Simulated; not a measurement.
# GaSb: single points about a listed cell, part 2 of 2

Aim: see how energy, forces, stress and gap of GaSb answer to moves of single atoms, random distortions, further strains and shifts, swapped elements, distortions that keep the symmetry, other functionals. Nothing is relaxed unless a step says so.

DFT PBEsol, scalar-relativistic, plane waves, PAW.

## 7. Random moves and strain, cell strained

The COD entry's cell or inner coordinates are ideal or old and differ from later refinements, so a difference from it is no clean test against experiment.

Against the listed cell: strain xx, yy, zz, yz, xz, xy = -2.2, -1.5, -1.4, +0.0, -0.1, +0.1 %; atoms moved by 0.10 Å root mean square, at most 0.10 Å.

Contents of input.yaml:

```yaml
crystal:
  lattice:
    - [-0.00055062, 3.01271733, 3.01715288]
    - [2.98738881, 0.00406847, 3.01253379]
    - [2.99570929, 3.01641872, -0.00425201]
  atoms:
    - { symbol: Ga, position: [0.0133556718, 0.0119957502, 0.001900948] }
    - { symbol: Sb, position: [0.7366443282, 0.7380042498, 0.748099052] }
basis:
  ecutwfc: 420
kpoints:
  mp_grid: { grid: [10, 10, 10] }
hamiltonian:
  xc: pbesol
scf:
  occupations: { method: gaussian, width: 0.1 }
output:
  forces: true
  stress: true
  eigenvalues: true
  populations: true
```

Command:

```
$ dft run input.yaml --threads 1 --pin off --max-ram 1331MiB --backend cpu --events-out ev --progress --plain --runs-dir out
```

The log of the run, shortened:

```text
Warning: RAYON_NUM_THREADS=1 ignored (pool sized by the plan → 1); use --threads N
[...]
Pseudopotentials: kind: paw
Pseudopotential: Ga, paw, valence charge 13, recommended cutoff 420 eV (normal), Ga.paw
Pseudopotential: Sb, paw, valence charge 15, recommended cutoff 420 eV (normal), Sb.paw
Functional definition: PBEsol
[...]
Crystal: 2 atoms, lattice volume = 54.384 Å³
Basis set: ecut = 420 eV, 1065 PW (Γ), exchange–correlation on 60×60×60 points (8 copies of the dense FFT grid, shifted against one another)
Bands: 18, of which v1, the nominal top of the filled ones, is band 14 counted from 1 (13 counted from 0)
Symmetry: 1 space group operations
Space group: P1 (ITA 1), of the structure as read, at distance tolerance 3.8e-5 Å
k-points: 504 of 1000 (time reversal used)
[...]
SCF converged after 8 iterations
Free energy (F): -10151.364224 eV
[...]
E sigma→0 (E₀):  -10151.363904 eV
Entropy (-TS):   -0.000641 eV (-0.320 meV/atom)
Fermi energy:    8.571988 eV
[...]
--- Forces (eV/Å), atoms counted from 1 ---
  atom   1  Ga    -0.42296297    -0.49871362    -1.19822656
  atom   2  Sb     0.42296281     0.49871415     1.19822570
[...]
--- Stress (GPa, compression-positive) ---
        3.983402      -3.883346      -1.596747
       -3.883346       3.672404      -1.515768
       -1.596747      -1.515768       3.096018
  P = ⅓ Tr σ = 3.5839 GPa (35.839 kbar)
--- Band table (eV; the first three rows and the last of 504) ---
  k-point 0: bands = ["-20.5803", "-20.5749", "-20.5316", "-20.5278", "-20.5214", "-6.9261", "-6.9219", "-6.8971", "-6.8505", "-6.8485", "-3.6403", "7.7757", "8.0464", "8.5856", "8.8490", "10.6457", "11.1036", "11.3793"]
[...]
--- Löwdin populations: 2 sites ---
  site symbol       q [e]
     0     Ga     13.3200
     1     Sb     14.6367
  spilling = 0.001548 (of n_electrons = 28.000000)
```

Wall time 1.8 min (1 thread of an x86-64 CPU, shared host); peak memory 0.76 GiB.

Per atom:

```csv
atom,Löwdin electrons
Ga1,13.32
Sb2,14.64
```

## 8. Another functional, on a distorted cell: r2SCAN

Against the listed cell: strain xx, yy, zz, yz, xz, xy = -1.9, -1.9, -1.9, +0.0, +0.0, +0.0 %.

Contents of input.yaml:

```yaml
crystal:
  lattice:
    - [0.0, 3.00213319, 3.00213319]
    - [3.00213319, 0.0, 3.00213319]
    - [3.00213319, 3.00213319, 0.0]
  atoms:
    - { symbol: Ga, position: [0.0, 0.0, 0.0] }
    - { symbol: Sb, position: [0.75, 0.75, 0.75] }
basis:
  ecutwfc: 500
kpoints:
  mp_grid: { grid: [12, 12, 12] }
hamiltonian:
  xc: r2scan
scf:
  occupations: { method: gaussian, width: 0.1 }
output:
  forces: true
  stress: true
  eigenvalues: true
```

Command:

```
$ dft run input.yaml --threads 1 --pin off --max-ram 1331MiB --backend cpu --events-out ev --progress --plain --runs-dir out
```

The log of the run, shortened:

```text
Warning: RAYON_NUM_THREADS=1 ignored (pool sized by the plan → 1); use --threads N
[...]
[... 1 set-up line as earlier in the session ...]
Pseudopotential: Ga, paw, valence charge 13, recommended cutoff 500 eV (meta_gga), Ga.paw
Pseudopotential: Sb, paw, valence charge 15, recommended cutoff 500 eV (meta_gga), Sb.paw
Functional definition: r2SCAN
[...]
Crystal: 2 atoms, lattice volume = 54.115 Å³
Basis set: ecut = 500 eV, 1363 PW (Γ), exchange–correlation on 128×128×128 points (64 copies of the dense FFT grid, shifted against one another)
Bands: 18, of which v1, the nominal top of the filled ones, is band 14 counted from 1 (13 counted from 0)
[... 2 set-up lines as earlier in the session ...]
k-points: 72 of 1728 (time reversal used)
[...]
SCF iter   1: F=—  HF=-10289.814524 eV  |F-HF|=—  |Δ(HF+E_count)|=         —  Δρ=7.75e-3  dr2=1.46e-2  dr2_τ=4.06e-3  ethr=1.77e-3  ⟨swp⟩=5.6  Hψ=6506  notcnv=0
[...]
SCF iter   6: F=-10289.824893 eV  HF=-10289.824893 eV  |F-HF|=5.92e-9  |Δ(HF+E_count)|=   1.69e-7  Δρ=8.62e-6  dr2=2.54e-8  dr2_τ=3.87e-10  ethr=3.57e-10  ⟨swp⟩=6.9  Hψ=6413  notcnv=0
[...]
SCF converged after 6 iterations
Free energy (F): -10289.824893 eV
[...]
E sigma→0 (E₀):  -10289.824893 eV
Fermi energy:    8.696668 eV
[...]
--- Forces (eV/Å), atoms counted from 1 ---
  atom   1  Ga    -0.00000000    -0.00000000    -0.00000000
  atom   2  Sb     0.00000000    -0.00000000    -0.00000000
[...]
--- Stress (GPa, compression-positive) ---
        3.928151       0.000000      -0.000000
       -0.000000       3.928151       0.000000
       -0.000000       0.000000       3.928151
  P = ⅓ Tr σ = 3.9282 GPa (39.282 kbar)
--- Band table (eV; the first three rows and the last of 72) ---
  k-point 0: bands = ["-21.3176", "-21.3176", "-21.3176", "-21.2869", "-21.2869", "-7.3075", "-7.3075", "-7.3075", "-7.2408", "-7.2408", "-4.0669", "8.2818", "8.2818", "8.2818", "9.1838", "11.2522", "11.2522", "11.2522"]
[...]
```

Run time: 28 s. Hardware: 1 thread of an x86-64 CPU, shared host; peak memory 0.55 GiB.

## 9. One atom moved

The change: atom 1 (Ga) moved by 0.15 Å.

Contents of input.yaml:

```yaml
crystal:
  lattice:
    - [0.0, 3.059, 3.059]
    - [3.059, 0.0, 3.059]
    - [3.059, 3.059, 0.0]
  atoms:
    - { symbol: Ga, position: [-0.0250179797, -0.018917947, 0.0068747957] }
    - { symbol: Sb, position: [0.75, 0.75, 0.75] }
basis:
  ecutwfc: 420
kpoints:
  mp_grid: { grid: [10, 10, 10] }
hamiltonian:
  xc: pbesol
scf:
  occupations: { method: gaussian, width: 0.1 }
output:
  forces: true
  stress: true
  eigenvalues: true
  populations: true
```

Command:

```
$ dft run input.yaml --threads 1 --pin off --max-ram 1331MiB --backend cpu --events-out ev --progress --plain --runs-dir out
```

The log of the run:

```text
Warning: RAYON_NUM_THREADS=1 ignored (pool sized by the plan → 1); use --threads N
Engine: dft, x86_64-unknown-linux-gnu
[... 4 set-up lines as earlier in the session ...]
  exchange = pbesol_x
  correlation = pbesol_c
Crystal: 2 atoms, lattice volume = 57.249 Å³
Basis set: ecut = 420 eV, 1139 PW (Γ), exchange–correlation on 60×60×60 points (8 copies of the dense FFT grid, shifted against one another)
Bands: 18, of which v1, the nominal top of the filled ones, is band 14 counted from 1 (13 counted from 0)
[... 1 set-up line as earlier in the session ...]
Space group: P1 (ITA 1), of the structure as read, at distance tolerance 3.9e-5 Å
k-points: 504 of 1000 (time reversal used)
Non-local potential: Ga, projectors of the file, l = 0: 2, l = 1: 2, l = 2: 3, l = 3: 1
Non-local potential: Sb, projectors of the file, l = 0: 2, l = 1: 2, l = 2: 2, l = 3: 2
PAW form: soft (Blöchl's): semilocal exchange-correlation on the pseudo side does not see the compensation charge
PAW frozen core: Ga, regenerated for the run's functional, and the local potential with it (the file was generated under x = pbe(κ = 0.804, μ = 0.2195149727645171), c = pbe(β = 0.06672455060314922))
PAW frozen core: Sb, regenerated for the run's functional, and the local potential with it (the file was generated under x = pbe(κ = 0.804, μ = 0.2195149727645171), c = pbe(β = 0.06672455060314922))
PAW one-centre angular grid: Ga, 590 points (default); XC on 64 Gauss nodes
PAW one-centre angular grid: Sb, 590 points (default); XC on 64 Gauss nodes
Initial density: superposition of atomic densities (neutral atoms: chi_scale 0, normalization atom), corrected by the library's trained network
Initial wavefunctions: pseudopotential atomic-orbital guess
Functional: x = pbesol(κ = 0.804, μ = 0.12345679012345678), c = pbesol(β = 0.046)
SCF iter   1: F=—  HF=-10151.442432 eV  |F-HF|=—  |Δ(HF+E_count)|=         —  Δρ=2.53e-3  dr2=4.74e-3  ethr=1.77e-3  ⟨swp⟩=5.9  Hψ=45381  notcnv=0
preconditioner: auto → Kerker (q_TF=auto, 2.422 Å⁻¹)  [metal: Δε(μ)=0.017 eV  Ē_g=14.520 eV  σ=0.100 eV  W_gap=0.09  n_scr=14 (ndim 8)  ℏωp=20.8 eV  f_vac=0.089  D(μ)=0.13/eV (n_scr^D=0)]
SCF iter   2: F=—  HF=-10151.439920 eV  |F-HF|=—  |Δ(HF+E_count)|=   2.51e-3  Δρ=1.84e-3  dr2=2.72e-3  ethr=1.69e-5  ⟨swp⟩=2.1  Hψ=16370  notcnv=0
SCF iter   3: F=—  HF=-10151.439685 eV  |F-HF|=—  |Δ(HF+E_count)|=   2.35e-4  Δρ=1.04e-3  dr2=4.14e-4  ethr=9.71e-6  ⟨swp⟩=2.0  Hψ=16132  notcnv=0
SCF iter   4: F=—  HF=-10151.439547 eV  |F-HF|=—  |Δ(HF+E_count)|=   1.38e-4  Δρ=3.80e-4  dr2=1.46e-4  ethr=1.48e-6  ⟨swp⟩=2.0  Hψ=16131  notcnv=0
SCF iter   5: F=—  HF=-10151.439606 eV  |F-HF|=—  |Δ(HF+E_count)|=   5.86e-5  Δρ=1.22e-4  dr2=1.50e-5  ethr=5.21e-7  ⟨swp⟩=2.0  Hψ=11055  notcnv=0
SCF iter   6: F=—  HF=-10151.439619 eV  |F-HF|=—  |Δ(HF+E_count)|=   1.33e-5  Δρ=1.10e-4  dr2=3.78e-6  ethr=5.35e-8  ⟨swp⟩=2.0  Hψ=13612  notcnv=0
SCF iter   7: F=—  HF=-10151.439617 eV  |F-HF|=—  |Δ(HF+E_count)|=   1.50e-6  Δρ=3.99e-5  dr2=4.34e-7  ethr=1.35e-8  ⟨swp⟩=2.0  Hψ=16132  notcnv=0
```

Run time: 92 s. Hardware: 1 thread of an x86-64 CPU, shared host.

The run hit its time limit, so its numbers aren't used.

## 10. Summary of results

This closing draws on all 2 parts.

| step | case | energy (meV/atom) | pressure (GPa) | largest force (eV/Å) | gap on the mesh (eV) |
| --- | --- | --- | --- | --- | --- |
| 2 | functional and cell changed: PBE | n/a | 2.1 | 0.00 | 0.00 |
| 3 | a change within the space group | +0.0 | 2.9 | 0.00 | 0.36 |
| 5 | one element swapped, cell strained: Sb → N | n/a | -30.0 | 0.00 | 0.00 |
| 6 | a distortion of lower symmetry | +156.6 | 2.4 | 2.36 | 0.00 |
| 7 | random moves and strain, cell strained | +73.3* | 3.6 | 1.37 | 0.00 |
| 8 | another functional, on a distorted cell: r2SCAN | n/a | 3.9 | 0.00 | 0.83 |
| 9 | one atom moved | timeout |  |  |  |

Energies are counted from step 3, with the smearing taken to zero; a star marks another k mesh, which can shift energies by itself, so starred rows don't rank against the others. Other atoms or functionals have another zero of energy (n/a). A gap of 0.00 means none on the mesh at this level.

What this shows: Among the distorted cells of the listed formula and level the largest force, 2.36 eV/Å, comes in step 6, shared by 2 atoms. Among the distorted cells of the listed formula and level the gap runs from none (metal) to 0.36 eV. Spin-orbit coupling is left out, which matters for the bands of Sb. Spin polarisation is off in the runs that give these values; a magnetic solution could lie lower.

The gaps are Kohn-Sham values of a semilocal functional, not quasiparticle or optical gaps. Such gaps usually fall short of the measured ones; spin-orbit coupling, left out here, narrows gaps with Sb, so the two errors partly cancel. Real GaSb has a narrow gap, which semilocal functionals close or nearly close; near the undistorted cell a metallic reading is the functional's, not the solid's.
